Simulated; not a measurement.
# CuCl2: a test of stability by relaxation

This session takes CuCl2 and sets out to relax the cell and break the symmetry and see whether a relaxation comes back.

Method: DFT PBE+D3(BJ), scalar-relativistic, plane waves, PAW.

## Step 1: The starting structure

The structure is tetragonal, space group P4/mmm (No. 123). The conventional cell has a = 4.521 Å, b = 4.521 Å, c = 4.318 Å, α = 90.00°, β = 90.00°, γ = 90.00°. Cu (site symmetry 4/mmm) is surrounded by 4 Cl at 2.26 Å. Around Cl (site symmetry mmm) lie 2 Cu at 2.26 Å.

As a file:

```
Cu Cl
1.0
     4.52065    0.00000    0.00000
     0.00000    4.52065    0.00000
     0.00000    0.00000    4.31771
Cu Cl
1 2
Direct
  0.00000 0.00000 0.00000
  0.50000 0.00000 0.00000
  0.00000 0.50000 0.00000
```

Source of the structure: the Materials Project (structure only).

## Step 2: Probe: one point at the start

The input, input.yaml:

```yaml
crystal:
  lattice:
    - [4.520648, 0.0, 0.0]
    - [0.0, 4.520648, 0.0]
    - [0.0, 0.0, 4.317712]
  atoms:
    - { symbol: Cu, position: [0.0, 0.0, 0.0], spin: 1.0 }
    - { symbol: Cl, position: [0.5, 0.0, 0.0] }
    - { symbol: Cl, position: [0.0, 0.5, 0.0] }
basis:
  ecutwfc: 420
kpoints:
  mp_grid: { grid: [4, 4, 4] }
hamiltonian:
  xc: pbe
  dispersion: d3bj
scf:
  occupations: { method: gaussian, width: 0.1 }
  lower_state_search: "off"
output:
  forces: true
  stress: true
  eigenvalues: true
  populations: true
magnetization:
  spin_polarized: true
```

Started as:

```
$ dft run input.yaml --threads 1 --pin off --max-ram 2560MiB --backend cpu --events-out ev --progress --plain --runs-dir out
```

Output, shortened:

```text
Warning: RAYON_NUM_THREADS=1 ignored (pool sized by the plan → 1); use --threads N
[...]
Pseudopotentials: kind: paw
Pseudopotential: Cu, paw, valence charge 19, recommended cutoff 420 eV (normal), Cu.paw
Pseudopotential: Cl, paw, valence charge 7, recommended cutoff 420 eV (normal), Cl.paw
Functional definition: PBE
[...]
Crystal: 3 atoms, lattice volume = 88.238 Å³
Basis set: ecut = 420 eV, 1727 PW (Γ), exchange–correlation on 64×64×60 points (8 copies of the dense FFT grid, shifted against one another)
Bands: 21, of which v1, the nominal top of the filled ones, is band 17 counted from 1 (16 counted from 0)
Symmetry: 16 space group operations
Space group: P4/mmm (ITA 123), of the structure as read, at distance tolerance 4.5e-5 Å
Magnetic group: BNS 123.339 (UNI 999), of the structure as read, at distance tolerance 4.5e-5 Å
k-points: 18 of 64
[...]
WARN: the starting moments were not kept: the SCF closed with an absolute magnetisation of 7.3e-5 μB, where they sum to 1 μB in size (1 site). That is at most 0.1 of that sum. Measured as dr2_m measures the in/out step, that magnetisation stands 2.4e-9 eV from none, at or under the [...]
Free energy (F): -8785.597710 eV
[...]
E sigma→0 (E₀):  -8785.589791 eV
Entropy (-TS):   -0.015838 eV (-5.279 meV/atom)
Fermi energy:    1.313314 eV
[...]
--- Forces (eV/Å), atoms counted from 1 ---
  atom   1  Cu    -0.00000000     0.00000000     0.00000000
  atom   2  Cl    -0.00000000    -0.00000000     0.00000000
  atom   3  Cl     0.00000000     0.00000000     0.00000000
[...]
--- Stress (GPa, compression-positive) ---
       -0.967788       0.000000       0.000000
        0.000000      -0.967788       0.000000
        0.000000       0.000000      -0.750852
  P = ⅓ Tr σ = -0.8955 GPa (-8.955 kbar)
--- Band table (eV; the first three rows and the last of 36) ---
[... band rows left out ...]
[...]
--- Löwdin populations: 3 sites ---
  site symbol       q [e]    m [muB]
     0     Cu     18.0933     0.0000
     1     Cl      7.3815     0.0000
     2     Cl      7.3815     0.0000
  spilling = 0.004355 (of n_electrons = 33.000000)
```

It took 9.5 s on 1 thread of Arm Neoverse V1, shared host; peak memory 0.35 GiB.

By site:

| atom | Löwdin electrons |
| --- | --- |
| Cu1 | 18.09 |
| Cl2 | 7.38 |
| Cl3 | 7.38 |

The probe gives pressure -0.9 GPa, largest force 0.00 eV/Å, gap on this mesh none (metal). By this gap the next run takes a mesh of 10×10×10.

## Step 3: Relaxing cell and atoms

The input, input.yaml:

```yaml
crystal:
  lattice:
    - [4.520648, 0.0, 0.0]
    - [0.0, 4.520648, 0.0]
    - [0.0, 0.0, 4.317712]
  atoms:
    - { symbol: Cu, position: [0.0, 0.0, 0.0] }
    - { symbol: Cl, position: [0.5, 0.0, 0.0] }
    - { symbol: Cl, position: [0.0, 0.5, 0.0] }
basis:
  ecutwfc: 420
kpoints:
  mp_grid: { grid: [10, 10, 10] }
hamiltonian:
  xc: pbe
  dispersion: d3bj
scf:
  occupations: { method: gaussian, width: 0.1 }
output:
  forces: true
  stress: true
  eigenvalues: true
relax:
  adjacent_minimum: "off"
  f_tol: 0.005
  max_steps: 80
  cell: { stress_tol: 0.05 }
```

Started as:

```
$ dft run input.yaml --threads 1 --pin off --max-ram 2560MiB --backend cpu --events-out ev --progress --plain --runs-dir out
```

Output:

```text
Warning: RAYON_NUM_THREADS=1 ignored (pool sized by the plan → 1); use --threads N
Engine: dft, aarch64-unknown-linux-gnu
[... 4 set-up lines as earlier in the session ...]
  parameter kappa = 0.804
  parameter beta = 0.06672455060314922
  exchange = pbe_x(kappa = kappa, mu = beta*pi^2/3)
  correlation = pbe_c(beta = beta)
Crystal: 3 atoms, lattice volume = 88.238 Å³
Basis set: ecut = 420 eV, 1727 PW (Γ), exchange–correlation on 64×64×60 points (8 copies of the dense FFT grid, shifted against one another)
Bands: 21, of which v1, the nominal top of the filled ones, is band 17 counted from 1 (16 counted from 0)
[... 2 set-up lines as earlier in the session ...]
k-points: 126 of 1000
Non-local potential: Cu, projectors of the file, l = 0: 3, l = 1: 2, l = 2: 3, l = 3: 1
Non-local potential: Cl, projectors of the file, l = 0: 2, l = 1: 2, l = 2: 2
PAW form: soft (Blöchl's): semilocal exchange-correlation on the pseudo side does not see the compensation charge
PAW one-centre angular grid: Cu, 590 points (default); XC on 64 Gauss nodes
PAW one-centre angular grid: Cl, 110 points (default); XC on 64 Gauss nodes
Initial density: superposition of atomic densities (neutral atoms: chi_scale 0, normalization atom), corrected by the library's trained network
Initial wavefunctions: pseudopotential atomic-orbital guess
Functional: x = pbe(κ = 0.804, μ = 0.2195149727645171), c = pbe(β = 0.06672455060314922)
SCF iter   1: F=—  HF=-8785.597137 eV  |F-HF|=—  |Δ(HF+E_count)|=         —  Δρ=3.99e-3  dr2=9.63e-3  ethr=1.77e-3  ⟨swp⟩=5.7  Hψ=13196  notcnv=0
preconditioner: auto → LDOS  [metal: Δε(μ)=0.077 eV  Ē_g=10.776 eV  σ=0.100 eV  W_gap=0.41  n_scr=18 (ndim 8)  ℏωp=19.8 eV  f_vac=0.318  D(μ)=1.25/eV (n_scr^D=6)  β→1.0]
SCF iter   2: F=—  HF=-8785.596344 eV  |F-HF|=—  |Δ(HF+E_count)|=   7.93e-4  Δρ=2.89e-3  dr2=3.97e-3  ethr=2.92e-5  ⟨swp⟩=2.1  Hψ=5569  notcnv=0  defer=22
SCF iter   3: F=—  HF=-8785.596335 eV  |F-HF|=—  |Δ(HF+E_count)|=   9.39e-6  Δρ=1.93e-3  dr2=2.05e-3  ethr=1.20e-5  ⟨swp⟩=2.0  Hψ=5032  notcnv=0  defer=25
SCF iter   4: F=—  HF=-8785.595995 eV  |F-HF|=—  |Δ(HF+E_count)|=   3.40e-4  Δρ=7.81e-4  dr2=3.21e-4  ethr=6.21e-6  ⟨swp⟩=1.6  Hψ=2948  notcnv=0  defer=25
SCF iter   5: F=—  HF=-8785.595933 eV  |F-HF|=—  |Δ(HF+E_count)|=   6.25e-5  Δρ=1.42e-4  dr2=1.04e-5  ethr=9.74e-7  ⟨swp⟩=2.2  Hψ=3692  notcnv=0  defer=25
SCF iter   6: F=—  HF=-8785.595864 eV  |F-HF|=—  |Δ(HF+E_count)|=   6.91e-5  Δρ=5.84e-6  dr2=1.03e-8  ethr=3.03e-10  ⟨swp⟩=5.8  Hψ=14506  notcnv=0
SCF iter   7: F=-8785.595864 eV  HF=-8785.595864 eV  |F-HF|=8.71e-10  |Δ(HF+E_count)|=   1.09e-7  Δρ=6.11e-7  dr2=1.83e-10  ethr=3.13e-11  ⟨swp⟩=2.2  Hψ=9142  notcnv=0
SCF 1 converged in 7 iterations: F = -8785.595864 eV  dr2 = 1.83e-10
relax step   1: F+E_penalty+E_count = -8785.59586383 eV  Δ(F+E_penalty+E_count) = +0.000e0 eV  max|allowed force component| = 2.309e-30 eV/Å  Δτ_max = 0.0000 Å  P = -0.870 GPa  Ω = 88.238 Å³  (7 SCF iters, dr2 threshold 1.00e-7 eV, accepted)
Crystal: 3 atoms, lattice volume = 85.868 Å³
Basis set: ecut = 420 eV, 1671 PW (Γ), exchange–correlation on 64×64×60 points (8 copies of the dense FFT grid, shifted against one another)
Initial density: handed on by an earlier stage of this run
Initial wavefunctions: those handed on with the density
iter 1 solved again at ethr=1.46e-6 eV; its pass at ethr=3.10e-3 eV (dr2=4.80e-4 eV) is discarded
SCF iter   1: F=—  HF=-8785.607408 eV  |F-HF|=—  |Δ(HF+E_count)|=         —  Δρ=8.84e-4  dr2=4.54e-4  ethr=1.46e-6  ⟨swp⟩=2.7  Hψ=16808  notcnv=0
preconditioner: auto → LDOS  [metal: Δε(μ)=0.073 eV  Ē_g=10.828 eV  σ=0.100 eV  W_gap=0.39  n_scr=18 (ndim 8)  ℏωp=20.0 eV  f_vac=0.303  D(μ)=1.12/eV (n_scr^D=6)  β→1.0]
SCF iter   2: F=—  HF=-8785.607379 eV  |F-HF|=—  |Δ(HF+E_count)|=   2.96e-5  Δρ=3.79e-4  dr2=1.05e-4  ethr=1.38e-6  ⟨swp⟩=2.0  Hψ=4314  notcnv=0
SCF iter   3: F=—  HF=-8785.607296 eV  |F-HF|=—  |Δ(HF+E_count)|=   8.24e-5  Δρ=4.74e-4  dr2=1.15e-4  ethr=3.20e-7  ⟨swp⟩=2.0  Hψ=4722  notcnv=0
SCF iter   4: F=—  HF=-8785.607273 eV  |F-HF|=—  |Δ(HF+E_count)|=   2.37e-5  Δρ=3.13e-5  dr2=4.28e-7  ethr=3.20e-7  ⟨swp⟩=2.0  Hψ=3557  notcnv=0
SCF iter   5: F=-8785.607273 eV  HF=-8785.607273 eV  |F-HF|=3.46e-9  |Δ(HF+E_count)|=   3.08e-7  Δρ=4.04e-6  dr2=1.05e-8  ethr=9.09e-10  ⟨swp⟩=6.1  Hψ=12220  notcnv=0
SCF 2 converged in 5 iterations: F = -8785.607273 eV  dr2 = 1.05e-8
relax step   2: F+E_penalty+E_count = -8785.60727291 eV  Δ(F+E_penalty+E_count) = -1.141e-2 eV  max|allowed force component| = 2.104e-30 eV/Å  Δτ_max = 0.0000 Å  P = -0.594 GPa  Ω = 85.868 Å³  energy of the carried Pulay correction = +2.726e-4 eV  (5 SCF iters, dr2 threshold 3.00e-7 eV, accepted)
Crystal: 3 atoms, lattice volume = 80.864 Å³
Basis set: ecut = 420 eV, 1581 PW (Γ), exchange–correlation on 64×64×60 points (8 copies of the dense FFT grid, shifted against one another)
iter 1 solved again at ethr=7.89e-6 eV; its pass at ethr=3.10e-3 eV (dr2=2.61e-3 eV) is discarded
SCF iter   1: F=—  HF=-8785.628069 eV  |F-HF|=—  |Δ(HF+E_count)|=         —  Δρ=2.08e-3  dr2=2.62e-3  ethr=7.89e-6  ⟨swp⟩=2.0  Hψ=18562  notcnv=0
preconditioner: auto → LDOS  [metal: Δε(μ)=0.058 eV  Ē_g=10.943 eV  σ=0.100 eV  W_gap=0.32  n_scr=18 (ndim 8)  ℏωp=20.6 eV  f_vac=0.269  D(μ)=1.12/eV (n_scr^D=6)  β→1.0]
SCF iter   2: F=—  HF=-8785.627924 eV  |F-HF|=—  |Δ(HF+E_count)|=   1.46e-4  Δρ=9.41e-4  dr2=6.07e-4  ethr=7.89e-6  ⟨swp⟩=2.3  Hψ=4466  notcnv=0
SCF iter   3: F=—  HF=-8785.627808 eV  |F-HF|=—  |Δ(HF+E_count)|=   1.16e-4  Δρ=1.08e-3  dr2=5.50e-4  ethr=1.84e-6  ⟨swp⟩=2.0  Hψ=4724  notcnv=0
SCF iter   4: F=—  HF=-8785.627689 eV  |F-HF|=—  |Δ(HF+E_count)|=   1.19e-4  Δρ=1.11e-4  dr2=3.27e-6  ethr=1.67e-6  ⟨swp⟩=2.0  Hψ=3616  notcnv=0
SCF iter   5: F=—  HF=-8785.627648 eV  |F-HF|=—  |Δ(HF+E_count)|=   4.12e-5  Δρ=2.04e-5  dr2=2.03e-7  ethr=9.09e-10  ⟨swp⟩=5.3  Hψ=16012  notcnv=0
SCF iter   6: F=-8785.627648 eV  HF=-8785.627648 eV  |F-HF|=2.40e-7  |Δ(HF+E_count)|=   1.36e-7  Δρ=1.97e-5  dr2=2.23e-7  ethr=6.16e-10  ⟨swp⟩=2.9  Hψ=9348  notcnv=0
SCF 3 converged in 6 iterations: F = -8785.627648 eV  dr2 = 2.23e-7
relax step   3: F+E_penalty+E_count = -8785.62764780 eV  Δ(F+E_penalty+E_count) = -2.037e-2 eV  max|allowed force component| = 5.259e-31 eV/Å  Δτ_max = 0.0000 Å  P = -0.137 GPa  Ω = 80.864 Å³  energy of the carried Pulay correction = +8.642e-4 eV  (6 SCF iters, dr2 threshold 3.00e-7 eV, accepted)
Crystal: 3 atoms, lattice volume = 76.425 Å³
Basis set: ecut = 420 eV, 1509 PW (Γ), exchange–correlation on 64×64×60 points (8 copies of the dense FFT grid, shifted against one another)
iter 1 solved again at ethr=9.72e-6 eV; its pass at ethr=3.10e-3 eV (dr2=3.21e-3 eV) is discarded
SCF iter   1: F=—  HF=-8785.639314 eV  |F-HF|=—  |Δ(HF+E_count)|=         —  Δρ=2.21e-3  dr2=3.22e-3  ethr=9.72e-6  ⟨swp⟩=2.0  Hψ=19907  notcnv=0
preconditioner: auto → LDOS  [metal: Δε(μ)=0.030 eV  Ē_g=11.034 eV  σ=0.100 eV  W_gap=0.17  n_scr=18 (ndim 8)  ℏωp=21.2 eV  f_vac=0.224  D(μ)=1.17/eV (n_scr^D=6)  β→1.0]
SCF iter   2: F=—  HF=-8785.639070 eV  |F-HF|=—  |Δ(HF+E_count)|=   2.43e-4  Δρ=1.02e-3  dr2=6.92e-4  ethr=9.72e-6  ⟨swp⟩=2.0  Hψ=4115  notcnv=0
SCF iter   3: F=—  HF=-8785.638937 eV  |F-HF|=—  |Δ(HF+E_count)|=   1.34e-4  Δρ=1.04e-3  dr2=4.70e-4  ethr=2.10e-6  ⟨swp⟩=2.0  Hψ=4725  notcnv=0
SCF iter   4: F=—  HF=-8785.638830 eV  |F-HF|=—  |Δ(HF+E_count)|=   1.06e-4  Δρ=1.11e-4  dr2=4.72e-6  ethr=1.43e-6  ⟨swp⟩=2.2  Hψ=3990  notcnv=0
SCF iter   5: F=—  HF=-8785.638790 eV  |F-HF|=—  |Δ(HF+E_count)|=   3.99e-5  Δρ=5.30e-5  dr2=1.48e-6  ethr=1.43e-8  ⟨swp⟩=2.1  Hψ=4375  notcnv=0
SCF iter   6: F=-8785.638790 eV  HF=-8785.638790 eV  |F-HF|=8.53e-8  |Δ(HF+E_count)|=   3.42e-8  Δρ=1.34e-5  dr2=9.38e-8  ethr=9.09e-10  ⟨swp⟩=5.1  Hψ=14504  notcnv=0
SCF 4 converged in 6 iterations: F = -8785.638790 eV  dr2 = 9.38e-8
relax step   4: F+E_penalty+E_count = -8785.63879020 eV  Δ(F+E_penalty+E_count) = -1.114e-2 eV  max|allowed force component| = 5.916e-31 eV/Å  Δτ_max = 0.0000 Å  P = +0.085 GPa  Ω = 76.425 Å³  energy of the carried Pulay correction = +1.410e-3 eV  (6 SCF iters, dr2 threshold 3.00e-7 eV, accepted)
Crystal: 3 atoms, lattice volume = 76.026 Å³
iter 1 solved again at ethr=3.00e-7 eV; its pass at ethr=3.10e-3 eV (dr2=9.91e-5 eV) is discarded
SCF iter   1: F=—  HF=-8785.639234 eV  |F-HF|=—  |Δ(HF+E_count)|=         —  Δρ=3.45e-4  dr2=8.87e-5  ethr=3.00e-7  ⟨swp⟩=3.0  Hψ=19092  notcnv=0
preconditioner: auto → LDOS  [metal: Δε(μ)=0.024 eV  Ē_g=11.042 eV  σ=0.100 eV  W_gap=0.13  n_scr=18 (ndim 8)  ℏωp=21.3 eV  f_vac=0.221  D(μ)=1.14/eV (n_scr^D=4)  β→1.0]
SCF iter   2: F=—  HF=-8785.639174 eV  |F-HF|=—  |Δ(HF+E_count)|=   5.97e-5  Δρ=1.24e-4  dr2=1.37e-5  ethr=2.69e-7  ⟨swp⟩=2.0  Hψ=4151  notcnv=0
SCF iter   3: F=—  HF=-8785.639172 eV  |F-HF|=—  |Δ(HF+E_count)|=   2.50e-6  Δρ=7.52e-5  dr2=2.31e-6  ethr=4.16e-8  ⟨swp⟩=2.0  Hψ=4503  notcnv=0
SCF iter   4: F=—  HF=-8785.639171 eV  |F-HF|=—  |Δ(HF+E_count)|=   5.31e-7  Δρ=3.58e-5  dr2=6.69e-7  ethr=6.99e-9  ⟨swp⟩=2.0  Hψ=4577  notcnv=0
SCF iter   5: F=—  HF=-8785.639171 eV  |F-HF|=—  |Δ(HF+E_count)|=   2.27e-8  Δρ=1.53e-5  dr2=1.23e-7  ethr=2.03e-9  ⟨swp⟩=1.1  Hψ=2653  notcnv=0
SCF iter   6: F=-8785.639171 eV  HF=-8785.639171 eV  |F-HF|=2.18e-9  |Δ(HF+E_count)|=   5.08e-9  Δρ=1.86e-6  dr2=1.76e-9  ethr=2.72e-10  ⟨swp⟩=5.7  Hψ=12052  notcnv=0
SCF 5 converged in 6 iterations: F = -8785.639171 eV  dr2 = 1.76e-9
relax step   5: F+E_penalty+E_count = -8785.63917119 eV  Δ(F+E_penalty+E_count) = -3.810e-4 eV  max|allowed force component| = 2.445e-29 eV/Å  Δτ_max = 0.0000 Å  P = -0.020 GPa  Ω = 76.026 Å³  energy of the carried Pulay correction = +1.453e-3 eV  (6 SCF iters, dr2 threshold 8.97e-8 eV, accepted)
Basis set: ecut = 420 eV, 1509 PW (Γ), exchange–correlation on 64×64×54 points (8 copies of the dense FFT grid, shifted against one another)
Initial wavefunctions: pseudopotential atomic-orbital guess (no wavefunctions were taken with the density)
iter 1 solved again at ethr=2.10e-7 eV; its pass at ethr=3.10e-3 eV (dr2=6.94e-5 eV) is discarded
SCF iter   1: F=—  HF=-8785.637713 eV  |F-HF|=—  |Δ(HF+E_count)|=         —  Δρ=1.49e-4  dr2=3.49e-6  ethr=2.10e-7  ⟨swp⟩=3.0  Hψ=19425  notcnv=0
preconditioner: auto → LDOS  [metal: Δε(μ)=0.024 eV  Ē_g=11.044 eV  σ=0.100 eV  W_gap=0.13  n_scr=18 (ndim 8)  ℏωp=21.3 eV  f_vac=0.221  D(μ)=1.13/eV (n_scr^D=4)  β→1.0]
SCF iter   2: F=—  HF=-8785.637734 eV  |F-HF|=—  |Δ(HF+E_count)|=   2.15e-5  Δρ=6.36e-4  dr2=2.11e-4  ethr=1.06e-8  ⟨swp⟩=3.2  Hψ=5421  notcnv=0
SCF iter   3: F=—  HF=-8785.637697 eV  |F-HF|=—  |Δ(HF+E_count)|=   3.71e-5  Δρ=8.21e-5  dr2=2.77e-6  ethr=1.06e-8  ⟨swp⟩=3.3  Hψ=5444  notcnv=0
SCF iter   4: F=—  HF=-8785.637698 eV  |F-HF|=—  |Δ(HF+E_count)|=   5.92e-7  Δρ=7.68e-5  dr2=2.45e-6  ethr=8.39e-9  ⟨swp⟩=2.0  Hψ=4724  notcnv=0
SCF iter   5: F=—  HF=-8785.637697 eV  |F-HF|=—  |Δ(HF+E_count)|=   5.55e-7  Δρ=3.16e-5  dr2=4.15e-7  ethr=7.43e-9  ⟨swp⟩=2.5  Hψ=3612  notcnv=0
SCF iter   6: F=—  HF=-8785.637697 eV  |F-HF|=—  |Δ(HF+E_count)|=   1.11e-7  Δρ=6.52e-6  dr2=1.77e-8  ethr=1.26e-9  ⟨swp⟩=2.1  Hψ=3681  notcnv=0
SCF iter   7: F=—  HF=-8785.637697 eV  |F-HF|=—  |Δ(HF+E_count)|=   4.61e-9  Δρ=6.30e-7  dr2=1.68e-10  ethr=5.37e-11  ⟨swp⟩=2.1  Hψ=3939  notcnv=0
SCF iter   8: F=-8785.637697 eV  HF=-8785.637697 eV  |F-HF|=1.82e-12  |Δ(HF+E_count)|=  4.18e-11  Δρ=4.93e-8  dr2=1.00e-12  ethr=1.00e-12  ⟨swp⟩=4.7  Hψ=13070  notcnv=0
SCF 6 converged in 8 iterations: F = -8785.637697 eV  dr2 = 1.00e-12
relax step   6: F+E_penalty+E_count = -8785.63769689 eV  Δ(F+E_penalty+E_count) = +1.474e-3 eV  max|allowed force component| = 7.626e-30 eV/Å  Δτ_max = 0.0000 Å  P = -0.020 GPa  Ω = 76.026 Å³  stress off target by 2.72e-2 GPa  SCF on the basis re-selected at this cell (its energy is not comparable with the rows above)  (8 SCF iters)
basis re-selected at this cell: Δ(F+E_penalty+E_count) = +1.474e-3 eV, ΔP = +0.001 GPa vs the last step (what re-selecting the basis moved, of the pressure what is left beyond the Pulay correction that the steps carried, after the strain that the cell walked since its last selection, with what the two solves' SCF thresholds leave and, on support functions, any second-order correction that the steps lacked; it is no measure of the basis error at this ecutwfc). The dense FFT grid was sized anew with the basis: this SCF ran on 32×32×27 points, the steps before it on 32×32×30, so part of this shift can come from that change (see relax.cell in the input reference). This SCF's stress stands 2.72e-2 GPa from its target on what of the cell is left free (relax.cell.stress_tol is 5.00e-2 GPa) and its largest allowed force component is 7.63e-30 eV/Å (relax.f_tol is 5.00e-3 eV/Å): within both
SCF converged after 8 iterations
Free energy (F): -8785.637697 eV
Harris-Foulkes:  -8785.637697 eV  (|F-HF|=1.82e-12)
Internal energy: -8785.632027 eV  (E = F + TS)
E sigma→0 (E₀):  -8785.634862 eV
Entropy (-TS):   -0.005670 eV (-1.890 meV/atom)
Fermi energy:    2.414139 eV
--- Per-component energies (eV) ---
  E_band       = -662.889023
  E_kinetic    = 619.450978
  E_local      = -7137.178919  (includes V_loc(G=0)·N_el)
  E_nonlocal   = 452.336287
  E_hartree    = 3105.196127
  E_xc         = -300.956893
  E_vxc        = -355.762870  (∫ρ·V_xc dr)
  E_paw        = -2985.135337  (= ΣΔE_a)
  E_vpaw       = -452.127299  (= ΣTr[D̂ρ^β])
  E_aug_tail   = 0.000440  (compensation charges beyond the density's cutoff)
  E_ewald      = -2538.764824
  E_disp       = -0.579886  (pairwise vdW)
  E_smearing   = -0.005670  (= −TS)
  E_closure    = 0.000000  (closes the sum)
  Σ components = -8785.637697   (vs F -8785.637697, Δ=0.00e0)
--- Forces (eV/Å), atoms counted from 1 ---
  atom   1  Cu     0.00000000     0.00000000     0.00000000
  atom   2  Cl     0.00000000    -0.00000000     0.00000000
  atom   3  Cl     0.00000000     0.00000000     0.00000000
  max |Σ_I F_I| component: 1.50e-29 eV/Å
--- Stress (GPa, compression-positive) ---
       -0.015702       0.000000       0.000000
        0.000000      -0.015702       0.000000
        0.000000       0.000000      -0.027243
  P = ⅓ Tr σ = -0.0195 GPa (-0.195 kbar)
--- Band table (eV; the first three rows and the last of 126) ---
  k-point 0: bands = ["-109.4647", "-67.0348", "-67.0348", "-66.4786", "-12.4616", "-11.2666", "-1.6730", "-1.6730", "0.1283", "0.4827", "0.6124", "0.6124", "0.6276", "0.6756", "1.5899", "1.5899", "1.7454", "4.8353", "9.0072", "11.9094", "12.4700"]
  k-point 1: bands = ["-109.4647", "-67.0348", "-67.0348", "-66.4787", "-12.4487", "-11.2576", "-1.6575", "-1.6575", "0.1293", "0.4115", "0.4833", "0.6049", "0.6049", "0.7546", "1.5989", "1.5989", "1.6562", "4.9422", "9.1917", "11.8895", "12.5096"]
  k-point 2: bands = ["-109.4647", "-67.0348", "-67.0348", "-66.4787", "-12.4145", "-11.2338", "-1.6163", "-1.6163", "0.0283", "0.1321", "0.4850", "0.5847", "0.5847", "0.8126", "1.4319", "1.6228", "1.6228", "5.2255", "9.6240", "11.6270", "12.6180"]
  k-point 125: bands = ["-109.4647", "-67.0349", "-67.0349", "-66.4788", "-11.5738", "-11.5738", "-3.7123", "-2.1201", "-1.5543", "-0.6270", "-0.6270", "1.2123", "1.4044", "1.6881", "1.6881", "2.5894", "4.2341", "6.0186", "9.8352", "11.2730", "11.2730"]
--- Relaxed structure (5 steps of the walk, 5 accepted, 1 SCFs on fresh bases) ---
  F+E_penalty+E_count = -8785.63769689 eV   max|allowed force component| = 7.626e-30 eV/Å   (the final SCF, on the basis selected at the relaxed cell)
  cell:  # Å, volume = 76.0262 Å³
    - [4.489198164942804, -1.955642617004785e-34, 0.0]
    - [-1.955642617004785e-34, 4.489198164942804, 0.0]
    - [0.0, 0.0, 3.7724710368855807]
  atoms:
    - { symbol: Cu, position: [1.3313425589008728e-36, 1.3868151655217422e-37, 0.0] }
    - { symbol: Cl, position: [0.5000000000000001, 1.3868151655217142e-37, 0.0] }
    - { symbol: Cl, position: [-2.8291029376643542e-36, 0.5000000000000001, 0.0] }
```

It took 84 s on 1 thread of Arm Neoverse V1, shared host; peak memory 0.48 GiB.

Relaxation path:

| step | energy from step 1 (eV/cell) | largest force component (eV/Å) | pressure (GPa) | volume (Å³) |
| --- | --- | --- | --- | --- |
| 1 | 0.0000 | 0.0000 | -0.87 | 88.24 |
| 2 | -0.0114 | 0.0000 | -0.59 | 85.87 |
| 3 | -0.0318 | 0.0000 | -0.14 | 80.86 |
| 4 | -0.0429 | 0.0000 | 0.09 | 76.42 |
| 5 | -0.0433 | 0.0000 | -0.02 | 76.03 |
| 6 | -0.0418 | 0.0000 | -0.02 | 76.03 |

Step 1 is the start. Step 6 repeats the geometry before it on a plane-wave basis chosen anew for that cell, so its energy need not be comparable with the rows above.

|  | before | after | change |
| --- | --- | --- | --- |
| a (Å) | 4.521 | 4.489 | -0.7 % |
| b (Å) | 4.521 | 4.489 | -0.7 % |
| c (Å) | 4.318 | 3.772 | -12.6 % |
| volume (Å³/atom) | 29.41 | 25.34 | -13.8 % |
| shortest distance (Å) | 2.260 | 2.245 | -0.7 % |
| space group (0.01 Å) | P4/mmm | P4/mmm | same |

Forces and stress were held to the start's 16 operations: a distortion of lower symmetry was not tested.

## Step 4: A further run, with the input changed

The input, input.yaml:

```yaml
crystal:
  lattice:
    - [4.4891981649, 0.0, 0.0]
    - [0.0, 4.4891981649, 0.0]
    - [0.0, 0.0, 3.7724710369]
  atoms:
    - { symbol: Cu, position: [0.0, 0.0, 0.0] }
    - { symbol: Cl, position: [0.5, 0.0, 0.0] }
    - { symbol: Cl, position: [0.0, 0.5, 0.0] }
basis:
  ecutwfc: 420
kpoints:
  mp_grid: { grid: [10, 10, 10] }
hamiltonian:
  xc: pbe
  dispersion: d3bj
scf:
  occupations: { method: fermi_dirac, width: 0.3 }
  n_extra_bands: 0
  max_iter: 60
output:
  forces: true
  eigenvalues: true
  stress: true
```

Started as:

```
$ dft run input.yaml --threads 1 --pin off --max-ram 2560MiB --backend cpu --events-out ev --progress --plain --runs-dir out
```

Output:

```text
Error: inconsistent input (scf.n_extra_bands, scf.occupations.method): n_bands = 17 leaves no empty band above the 17 bands per channel that the deck's 33 electrons occupy, and the occupations search for the Fermi level (a smearing at a finite width, or tetrahedra): a level found among occupied bands alone can fill a metal as an insulator; raise scf.n_extra_bands until at least 18 bands are solved (omitted, it auto-derives to 23) (see scf.n_extra_bands in the input reference)
```

Wall time 0.06 s (1 thread of Arm Neoverse V1, shared host); peak memory 0.07 GiB.

(Continued in part 2 of 3.)
